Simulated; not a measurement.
# Sr3HfW: a trial structure relaxed, part 2 of 3

The task: take a trial cell of Sr3HfW to zero force and stress, then test the end with a random kick.

DFT PBE, scalar-relativistic, plane waves, PAW. Earlier steps stand in the parts before.

### Step 4. Final relaxation

The end of the coarse run is made exact in the group found at a tolerance of 0.06 Å and reduced to its primitive cell.

input.yaml

```yaml
crystal:
  lattice:
    - [5.7522643274, 0.0, 0.0]
    - [0.0, 5.7522643274, 0.0]
    - [0.0, 0.0, 5.7522643274]
  atoms:
    - { symbol: Sr, position: [0.5, 0.0, 0.0] }
    - { symbol: Sr, position: [0.0, 0.5, 0.0] }
    - { symbol: Sr, position: [0.0, 0.0, 0.5] }
    - { symbol: Hf, position: [0.5, 0.5, 0.5] }
    - { symbol: W, position: [0.0, 0.0, 0.0] }
basis:
  ecutwfc: 420
kpoints:
  mp_grid: { grid: [8, 8, 8] }
hamiltonian:
  xc: pbe
scf:
  occupations: { method: gaussian, width: 0.1 }
output:
  forces: true
  stress: true
  eigenvalues: true
relax:
  adjacent_minimum: "off"
  f_tol: 0.01
  max_steps: 80
  cell: { stress_tol: 0.05 }
```

The run is started by

```bash
$ dft run input.yaml --threads 1 --pin off --max-ram 2048MiB --backend cpu --events-out ev --progress --plain --runs-dir out
```

Standard output:

```text
Warning: RAYON_NUM_THREADS=1 ignored (pool sized by the plan → 1); use --threads N
Engine: dft, aarch64-unknown-linux-gnu
Pseudopotentials: kind: paw
Pseudopotential: Sr, paw, valence charge 10, recommended cutoff 420 eV (normal), Sr.paw
Pseudopotential: Hf, paw, valence charge 26, recommended cutoff 420 eV (normal), Hf.paw
Pseudopotential: W, paw, valence charge 14, recommended cutoff 420 eV (normal), W.paw
Functional definition: PBE
  parameter kappa = 0.804
  parameter beta = 0.06672455060314922
  exchange = pbe_x(kappa = kappa, mu = beta*pi^2/3)
  correlation = pbe_c(beta = beta)
Crystal: 5 atoms, lattice volume = 190.334 Å³
Basis set: ecut = 420 eV, 3743 PW (Γ), exchange–correlation on 80×80×80 points (8 copies of the dense FFT grid, shifted against one another)
Bands: 42, of which v1, the nominal top of the filled ones, is band 35 counted from 1 (34 counted from 0)
Symmetry: 48 space group operations
Space group: Pm-3m (ITA 221), of the structure as read, at distance tolerance 5.8e-5 Å
k-points: 35 of 512
Non-local potential: Sr, projectors of the file, l = 0: 3, l = 1: 2, l = 2: 2
Non-local potential: Hf, projectors of the file, l = 0: 3, l = 1: 2, l = 2: 2, l = 3: 3
Non-local potential: W, projectors of the file, l = 0: 3, l = 1: 2, l = 2: 2, l = 3: 1
PAW form: soft (Blöchl's): semilocal exchange-correlation on the pseudo side does not see the compensation charge
PAW one-centre angular grid: Sr, 110 points (default); XC on 64 Gauss nodes
PAW one-centre angular grid: Hf, 590 points (default); XC on 64 Gauss nodes
PAW one-centre angular grid: W, 590 points (default); XC on 64 Gauss nodes
Initial density: superposition of atomic densities (neutral atoms: chi_scale 0, normalization atom), corrected by the library's trained network
Initial wavefunctions: pseudopotential atomic-orbital guess
Functional: x = pbe(κ = 0.804, μ = 0.2195149727645171), c = pbe(β = 0.06672455060314922)
SCF iter   1: F=—  HF=-36730.598663 eV  |F-HF|=—  |Δ(HF+E_count)|=         —  Δρ=5.67e-3  dr2=1.26e-1  ethr=1.77e-3  ⟨swp⟩=7.1  Hψ=6858  notcnv=0
preconditioner: auto → Kerker (q_TF=auto, 2.309 Å⁻¹)  [metal: Δε(μ)=0.016 eV  Ē_g=11.486 eV  σ=0.100 eV  W_gap=0.09  n_scr=32 (ndim 8)  ℏωp=18.6 eV  f_vac=0.000  D(μ)=7.64/eV (n_scr^D=80)]
SCF iter   2: F=—  HF=-36730.589909 eV  |F-HF|=—  |Δ(HF+E_count)|=   8.75e-3  Δρ=3.28e-3  dr2=4.16e-2  ethr=1.81e-4  ⟨swp⟩=1.1  Hψ=1761  notcnv=0  defer=2
SCF iter   3: F=—  HF=-36730.586700 eV  |F-HF|=—  |Δ(HF+E_count)|=   3.21e-3  Δρ=7.38e-4  dr2=1.57e-3  ethr=5.95e-5  ⟨swp⟩=2.0  Hψ=1735  notcnv=0  defer=3
SCF iter   4: F=—  HF=-36730.586828 eV  |F-HF|=—  |Δ(HF+E_count)|=   1.27e-4  Δρ=4.96e-4  dr2=6.94e-4  ethr=2.24e-6  ⟨swp⟩=2.0  Hψ=2670  notcnv=0  defer=3
SCF iter   5: F=—  HF=-36730.586597 eV  |F-HF|=—  |Δ(HF+E_count)|=   2.31e-4  Δρ=2.17e-4  dr2=1.52e-4  ethr=9.91e-7  ⟨swp⟩=2.0  Hψ=2644  notcnv=0  defer=3
SCF iter   6: F=—  HF=-36730.586588 eV  |F-HF|=—  |Δ(HF+E_count)|=   8.86e-6  Δρ=8.06e-5  dr2=2.55e-5  ethr=2.18e-7  ⟨swp⟩=2.0  Hψ=1835  notcnv=0  defer=3
SCF iter   7: F=—  HF=-36730.586581 eV  |F-HF|=—  |Δ(HF+E_count)|=   6.80e-6  Δρ=1.94e-5  dr2=1.29e-6  ethr=3.65e-8  ⟨swp⟩=1.9  Hψ=1508  notcnv=0  defer=3
SCF iter   8: F=—  HF=-36730.586582 eV  |F-HF|=—  |Δ(HF+E_count)|=   2.57e-7  Δρ=5.60e-6  dr2=1.08e-7  ethr=1.84e-9  ⟨swp⟩=2.0  Hψ=2006  notcnv=0  defer=3
SCF iter   9: F=-36730.586582 eV  HF=-36730.586582 eV  |F-HF|=1.83e-9  |Δ(HF+E_count)|=   3.77e-8  Δρ=1.76e-6  dr2=7.95e-9  ethr=1.43e-10  ⟨swp⟩=7.3  Hψ=6122  notcnv=0
SCF 1 converged in 9 iterations: F = -36730.586582 eV  dr2 = 7.95e-9
relax step   1: F+E_penalty+E_count = -36730.58658168 eV  Δ(F+E_penalty+E_count) = +0.000e0 eV  max|allowed force component| = 2.074e-28 eV/Å  Δτ_max = 0.0000 Å  P = +0.203 GPa  Ω = 190.334 Å³  (9 SCF iters, dr2 threshold 1.00e-7 eV, accepted)
Crystal: 5 atoms, lattice volume = 191.349 Å³
Initial density: handed on by an earlier stage of this run
Initial wavefunctions: those handed on with the density
iter 1 solved again at ethr=5.17e-6 eV; its pass at ethr=3.10e-3 eV (dr2=3.62e-3 eV) is discarded
SCF iter   1: F=—  HF=-36730.587601 eV  |F-HF|=—  |Δ(HF+E_count)|=         —  Δρ=5.50e-4  dr2=3.46e-3  ethr=5.17e-6  ⟨swp⟩=2.9  Hψ=6502  notcnv=0
preconditioner: auto → Kerker (q_TF=auto, 2.307 Å⁻¹)  [metal: Δε(μ)=0.013 eV  Ē_g=11.445 eV  σ=0.100 eV  W_gap=0.07  n_scr=32 (ndim 8)  ℏωp=18.6 eV  f_vac=0.000  D(μ)=8.32/eV (n_scr^D=80)]
SCF iter   2: F=—  HF=-36730.587447 eV  |F-HF|=—  |Δ(HF+E_count)|=   1.54e-4  Δρ=2.20e-4  dr2=5.54e-4  ethr=4.94e-6  ⟨swp⟩=1.1  Hψ=1474  notcnv=0
SCF iter   3: F=—  HF=-36730.587416 eV  |F-HF|=—  |Δ(HF+E_count)|=   3.05e-5  Δρ=4.20e-5  dr2=7.43e-6  ethr=7.92e-7  ⟨swp⟩=1.1  Hψ=1475  notcnv=0
SCF iter   4: F=—  HF=-36730.587388 eV  |F-HF|=—  |Δ(HF+E_count)|=   2.79e-5  Δρ=2.90e-5  dr2=1.96e-6  ethr=1.06e-8  ⟨swp⟩=2.0  Hψ=2668  notcnv=0
SCF iter   5: F=—  HF=-36730.587389 eV  |F-HF|=—  |Δ(HF+E_count)|=   4.11e-7  Δρ=1.25e-5  dr2=1.14e-6  ethr=2.81e-9  ⟨swp⟩=2.0  Hψ=2689  notcnv=0
SCF iter   6: F=-36730.587389 eV  HF=-36730.587389 eV  |F-HF|=4.26e-8  |Δ(HF+E_count)|=   5.08e-8  Δρ=3.12e-6  dr2=4.77e-8  ethr=1.48e-10  ⟨swp⟩=3.9  Hψ=5705  notcnv=0
SCF 2 converged in 6 iterations: F = -36730.587389 eV  dr2 = 4.77e-8
relax step   2: F+E_penalty+E_count = -36730.58738856 eV  Δ(F+E_penalty+E_count) = -8.069e-4 eV  max|allowed force component| = 1.426e-28 eV/Å  Δτ_max = 0.0000 Å  P = +0.071 GPa  Ω = 191.349 Å³  energy of the carried Pulay correction = -5.912e-5 eV  (6 SCF iters, dr2 threshold 1.03e-7 eV, accepted)
Crystal: 5 atoms, lattice volume = 191.891 Å³
iter 1 solved again at ethr=1.43e-6 eV; its pass at ethr=3.10e-3 eV (dr2=1.00e-3 eV) is discarded
SCF iter   1: F=—  HF=-36730.587558 eV  |F-HF|=—  |Δ(HF+E_count)|=         —  Δρ=2.88e-4  dr2=9.59e-4  ethr=1.43e-6  ⟨swp⟩=2.9  Hψ=6484  notcnv=0
preconditioner: auto → Kerker (q_TF=auto, 2.306 Å⁻¹)  [metal: Δε(μ)=0.017 eV  Ē_g=11.429 eV  σ=0.100 eV  W_gap=0.10  n_scr=32 (ndim 8)  ℏωp=18.6 eV  f_vac=0.000  D(μ)=8.30/eV (n_scr^D=80)]
SCF iter   2: F=—  HF=-36730.587517 eV  |F-HF|=—  |Δ(HF+E_count)|=   4.18e-5  Δρ=1.15e-4  dr2=1.54e-4  ethr=1.37e-6  ⟨swp⟩=1.1  Hψ=1474  notcnv=0
SCF iter   3: F=—  HF=-36730.587508 eV  |F-HF|=—  |Δ(HF+E_count)|=   8.62e-6  Δρ=2.16e-5  dr2=1.87e-6  ethr=2.20e-7  ⟨swp⟩=1.1  Hψ=1476  notcnv=0
SCF iter   4: F=—  HF=-36730.587478 eV  |F-HF|=—  |Δ(HF+E_count)|=   2.98e-5  Δρ=1.55e-5  dr2=5.62e-7  ethr=2.68e-9  ⟨swp⟩=2.0  Hψ=2678  notcnv=0
SCF iter   5: F=—  HF=-36730.587478 eV  |F-HF|=—  |Δ(HF+E_count)|=   8.32e-8  Δρ=6.22e-6  dr2=2.55e-7  ethr=8.03e-10  ⟨swp⟩=2.0  Hψ=2641  notcnv=0
SCF iter   6: F=-36730.587478 eV  HF=-36730.587478 eV  |F-HF|=8.11e-9  |Δ(HF+E_count)|=   1.07e-8  Δρ=1.54e-6  dr2=9.40e-9  ethr=1.78e-11  ⟨swp⟩=4.0  Hψ=5860  notcnv=0
SCF 3 converged in 6 iterations: F = -36730.587478 eV  dr2 = 9.40e-9
relax step   3: F+E_penalty+E_count = -36730.58747825 eV  Δ(F+E_penalty+E_count) = -8.969e-5 eV  max|allowed force component| = 9.046e-30 eV/Å  Δτ_max = 0.0000 Å  P = +0.001 GPa  Ω = 191.891 Å³  energy of the carried Pulay correction = -9.061e-5 eV  (6 SCF iters, dr2 threshold 1.24e-8 eV, accepted)
Initial wavefunctions: pseudopotential atomic-orbital guess (no wavefunctions were taken with the density)
iter 1 solved again at ethr=8.91e-7 eV; its pass at ethr=3.10e-3 eV (dr2=6.24e-4 eV) is discarded
SCF iter   1: F=—  HF=-36730.587581 eV  |F-HF|=—  |Δ(HF+E_count)|=         —  Δρ=3.01e-5  dr2=4.98e-8  ethr=8.91e-7  ⟨swp⟩=3.2  Hψ=10386  notcnv=0
eigensolver tolerance schedule: the retry pair's looser diagonalisation over-reported the residual by 12517.33 of it (diagonalisation noise at an unbounded share of the residual, at the tolerance the schedule requests for it); recorded, not acted on — ethr = c·dr2/N_el stays at c = 1.0e-1
preconditioner: auto → Kerker (q_TF=auto, 2.306 Å⁻¹)  [metal: Δε(μ)=0.017 eV  Ē_g=11.430 eV  σ=0.100 eV  W_gap=0.10  n_scr=32 (ndim 8)  ℏωp=18.6 eV  f_vac=0.000  D(μ)=8.25/eV (n_scr^D=80)]
SCF iter   2: F=—  HF=-36730.587565 eV  |F-HF|=—  |Δ(HF+E_count)|=   1.55e-5  Δρ=1.56e-5  dr2=1.95e-8  ethr=7.12e-11  ⟨swp⟩=4.2  Hψ=3958  notcnv=0
SCF iter   3: F=—  HF=-36730.587568 eV  |F-HF|=—  |Δ(HF+E_count)|=   3.28e-6  Δρ=7.63e-6  dr2=6.21e-9  ethr=2.78e-11  ⟨swp⟩=2.0  Hψ=1959  notcnv=0
SCF iter   4: F=—  HF=-36730.587569 eV  |F-HF|=—  |Δ(HF+E_count)|=   1.03e-6  Δρ=3.81e-7  dr2=3.78e-10  ethr=8.87e-12  ⟨swp⟩=2.1  Hψ=2068  notcnv=0
SCF iter   5: F=—  HF=-36730.587569 eV  |F-HF|=—  |Δ(HF+E_count)|=  7.28e-12  Δρ=1.97e-7  dr2=1.38e-10  ethr=1.00e-12  ⟨swp⟩=1.8  Hψ=1834  notcnv=0
SCF iter   6: F=-36730.587569 eV  HF=-36730.587569 eV  |F-HF|=1.46e-11  |Δ(HF+E_count)|=  7.28e-12  Δρ=5.74e-8  dr2=1.21e-11  ethr=1.00e-12  ⟨swp⟩=4.2  Hψ=5498  notcnv=0
SCF 4 converged in 6 iterations: F = -36730.587569 eV  dr2 = 1.21e-11
relax step   4: F+E_penalty+E_count = -36730.58756937 eV  Δ(F+E_penalty+E_count) = -9.112e-5 eV  max|allowed force component| = 3.232e-29 eV/Å  Δτ_max = 0.0000 Å  P = +0.001 GPa  Ω = 191.891 Å³  stress off target by 1.02e-3 GPa  SCF on the basis re-selected at this cell (its energy is not comparable with the rows above)  (6 SCF iters)
basis re-selected at this cell: Δ(F+E_penalty+E_count) = -9.112e-5 eV, ΔP = +0.000 GPa vs the last step (what re-selecting the basis moved, of the pressure what is left beyond the Pulay correction that the steps carried, after the strain that the cell walked since its last selection, with what the two solves' SCF thresholds leave and, on support functions, any second-order correction that the steps lacked; it is no measure of the basis error at this ecutwfc). This SCF's stress stands 1.02e-3 GPa from its target on what of the cell is left free (relax.cell.stress_tol is 5.00e-2 GPa) and its largest allowed force component is 3.23e-29 eV/Å (relax.f_tol is 1.00e-2 eV/Å): within both
SCF converged after 6 iterations
Free energy (F): -36730.587569 eV
Harris-Foulkes:  -36730.587569 eV  (|F-HF|=1.46e-11)
Internal energy: -36730.546308 eV  (E = F + TS)
E sigma→0 (E₀):  -36730.566939 eV
Entropy (-TS):   -0.041261 eV (-8.252 meV/atom)
Fermi energy:    7.850442 eV
--- Per-component energies (eV) ---
  E_band       = -869.036676
  E_kinetic    = 1600.774599
  E_local      = -10957.444350  (includes V_loc(G=0)·N_el)
  E_nonlocal   = -632.216563
  E_hartree    = 4460.198034
  E_xc         = -1077.567383
  E_vxc        = -978.831644  (∫ρ·V_xc dr)
  E_paw        = -23573.506637  (= ΣΔE_a)
  E_vpaw       = 1178.285181  (= ΣTr[D̂ρ^β])
  E_aug_tail   = -0.000070  (compensation charges beyond the density's cutoff)
  E_ewald      = -6550.783938
  E_smearing   = -0.041261  (= −TS)
  E_closure    = 0.000000  (closes the sum)
  Σ components = -36730.587569   (vs F -36730.587569, Δ=0.00e0)
--- Forces (eV/Å), atoms counted from 1 ---
  atom   1  Sr     0.00000000     0.00000000     0.00000000
  atom   2  Sr    -0.00000000    -0.00000000     0.00000000
  atom   3  Sr    -0.00000000    -0.00000000    -0.00000000
  atom   4  Hf    -0.00000000     0.00000000    -0.00000000
  atom   5  W      0.00000000    -0.00000000     0.00000000
  max |Σ_I F_I| component: 3.83e-29 eV/Å
--- Stress (GPa, compression-positive) ---
        0.001024      -0.000000       0.000000
       -0.000000       0.001024       0.000000
        0.000000       0.000000       0.001024
  P = ⅓ Tr σ = 0.0010 GPa (0.010 kbar)
--- Band table (eV; the first three rows and the last of 35) ---
  k-point 0: bands = ["-65.1826", "-56.0808", "-29.5272", "-29.5272", "-29.5272", "-26.9358", "-26.9075", "-26.9075", "-24.6189", "-24.6189", "-24.6189", "-9.1486", "-9.1486", "-9.1486", "-8.9602", "-8.9602", "-8.9602", "-8.9155", "-8.9155", "-8.9155", "-6.0629", "-6.0501", "-6.0501", "-6.0501", "-6.0394", "-6.0394", "-6.0394", "3.5728", "5.7532", "6.5280", "6.5280", "6.5280", "6.8194", "6.8194", "7.3922", "7.3922", "8.3304", "8.3304", "8.3304", "9.3414", "9.3414", "9.3414"]
  k-point 1: bands = ["-65.1826", "-56.0808", "-29.5293", "-29.5272", "-29.5272", "-26.9338", "-26.9075", "-26.9058", "-24.6189", "-24.6189", "-24.6189", "-9.1526", "-9.1443", "-9.1443", "-8.9622", "-8.9622", "-8.9609", "-8.9306", "-8.9187", "-8.9187", "-6.0629", "-6.0502", "-6.0502", "-6.0502", "-6.0394", "-6.0394", "-6.0394", "3.6717", "5.7667", "6.5513", "6.5846", "6.5846", "6.8492", "6.8785", "7.4124", "7.4475", "8.2917", "8.3038", "8.3038", "9.1622", "9.3634", "9.3634"]
  k-point 2: bands = ["-65.1826", "-56.0808", "-29.5344", "-29.5272", "-29.5272", "-26.9299", "-26.9075", "-26.9008", "-24.6189", "-24.6189", "-24.6189", "-9.1641", "-9.1328", "-9.1328", "-8.9690", "-8.9690", "-8.9650", "-8.9624", "-8.9255", "-8.9255", "-6.0629", "-6.0502", "-6.0502", "-6.0502", "-6.0395", "-6.0394", "-6.0394", "3.9507", "5.6706", "6.6120", "6.7368", "6.7368", "6.9164", "7.1314", "7.4727", "7.6314", "8.1940", "8.2124", "8.2124", "8.8124", "9.4678", "9.4678"]
  k-point 34: bands = ["-65.1826", "-56.0808", "-29.5415", "-29.5415", "-29.5415", "-26.8915", "-26.8915", "-26.8915", "-24.6191", "-24.6191", "-24.6191", "-9.3913", "-9.0921", "-9.0921", "-9.0921", "-9.0775", "-9.0775", "-8.8823", "-8.8823", "-8.8823", "-6.0629", "-6.0502", "-6.0502", "-6.0502", "-6.0395", "-6.0395", "-6.0395", "5.5953", "6.8889", "6.8889", "6.8889", "7.2542", "7.3757", "7.3757", "7.3757", "8.4701", "8.4701", "8.7713", "8.7713", "9.2547", "9.2547", "9.2547"]
--- Relaxed structure (3 steps of the walk, 3 accepted, 1 SCFs on fresh bases) ---
  F+E_penalty+E_count = -36730.58756937 eV   max|allowed force component| = 3.232e-29 eV/Å   (the final SCF, on the basis selected at the relaxed cell)
  cell:  # Å, volume = 191.8912 Å³
    - [5.767908417307989, -1.2839532962581572e-34, 1.6049416203226964e-34]
    - [6.419766481290786e-35, 5.767908417307989, 3.209883240645393e-35]
    - [1.6049416203226964e-34, 3.209883240645393e-35, 5.767908417307989]
  atoms:
    - { symbol: Sr, position: [0.5, -1.133479782777439e-37, -3.051676343782555e-38] }
    - { symbol: Sr, position: [-1.7438150529042363e-37, 0.5, -2.048982688185893e-37] }
    - { symbol: Sr, position: [-5.23144516005004e-37, -2.005387310848504e-37, 0.5] }
    - { symbol: Hf, position: [0.5, 0.5, 0.5] }
    - { symbol: W, position: [5.231445162592709e-37, 1.7438150882172804e-38, 1.3078612904826e-38] }
```

Wall time 51 s (1 thread of Arm Neoverse V2, shared host); peak memory 0.55 GiB.

Relaxation path:

| step | E - E(step 1) (eV/cell) | largest force component (eV/Å) | pressure (GPa) | volume (Å³) |
| --- | --- | --- | --- | --- |
| 1 | 0.0000 | 0.0000 | 0.20 | 190.33 |
| 2 | -0.0008 | 0.0000 | 0.07 | 191.35 |
| 3 | -0.0009 | 0.0000 | 0.00 | 191.89 |
| 4 | -0.0010 | 0.0000 | 0.00 | 191.89 |

Step 1 is the start. Step 4 repeats the geometry before it on a plane-wave basis chosen anew for that cell, so its energy need not be comparable with the rows above.

|  | before | after | change |
| --- | --- | --- | --- |
| a (Å) | 5.752 | 5.768 | +0.3 % |
| b (Å) | 5.752 | 5.768 | +0.3 % |
| c (Å) | 5.752 | 5.768 | +0.3 % |
| volume (Å³/atom) | 38.07 | 38.38 | +0.8 % |
| shortest distance (Å) | 2.876 | 2.884 | +0.3 % |
| space group (0.01 Å) | Pm-3m | Pm-3m | same |

Forces and stress were held to the start's 48 operations: a distortion of lower symmetry was not tested.

### Step 5. Kick test: the unmoved cell on a coarse mesh

input.yaml

```yaml
crystal:
  lattice:
    - [0.0, 5.7679084173, 0.0]
    - [0.0, 0.0, 5.7679084173]
    - [11.5358168346, 0.0, 0.0]
  atoms:
    - { symbol: Sr, position: [0.0, 1.0, 0.25] }
    - { symbol: Sr, position: [1.0, 0.0, 0.75] }
    - { symbol: Sr, position: [0.5, 0.0, 0.5] }
    - { symbol: Sr, position: [0.5, 1.0, 0.0] }
    - { symbol: Sr, position: [0.0, 0.5, 0.5] }
    - { symbol: Sr, position: [0.0, 0.5, 0.0] }
    - { symbol: Hf, position: [0.5, 0.5, 0.25] }
    - { symbol: Hf, position: [0.5, 0.5, 0.75] }
    - { symbol: W, position: [0.0, 0.0, 0.0] }
    - { symbol: W, position: [0.0, 0.0, 0.5] }
basis:
  ecutwfc: 420
kpoints:
  mp_grid: { grid: [4, 4, 2] }
hamiltonian:
  xc: pbe
scf:
  occupations: { method: gaussian, width: 0.2 }
  lower_state_search: "off"
output:
  forces: true
  stress: true
  eigenvalues: true
```

The run is started by

```bash
$ dft run input.yaml --threads 1 --pin off --max-ram 2048MiB --backend cpu --events-out ev --progress --plain --runs-dir out
```

Standard output, shortened:

```text
[...]
SCF converged after 9 iterations
Free energy (F): -73461.263410 eV
[...]
E sigma→0 (E₀):  -73461.028269 eV
Entropy (-TS):   -0.470283 eV (-47.028 meV/atom)
Fermi energy:    7.854776 eV
[...]
--- Forces (eV/Å), atoms counted from 1 ---
  atom   1  Sr     0.00000000     0.00000000     0.00000000
  atom   2  Sr     0.00000000     0.00000000     0.00000000
  atom   3  Sr     0.00000000     0.00000000    -0.00000000
[...]
  atom   5  Sr     0.00000000     0.00000000    -0.00000000
  atom   6  Sr     0.00000000     0.00000000    -0.00000000
  atom   7  Hf     0.00000000     0.00000000     0.00000000
  atom   8  Hf     0.00000000     0.00000000     0.00000000
[...]
--- Stress (GPa, compression-positive) ---
        0.158048      -0.000000       0.000000
       -0.000000       0.158115       0.000000
        0.000000       0.000000       0.158115
  P = ⅓ Tr σ = 0.1581 GPa (1.581 kbar)
--- Band table (eV; the first three rows and the last of 12) ---
[...]
```

Wall time 17 s (1 thread of Arm Neoverse V2, shared host); peak memory 0.71 GiB.

The cell holds 10 atoms, 2 times the relaxed one.

(Continued in part 3 of 3.)
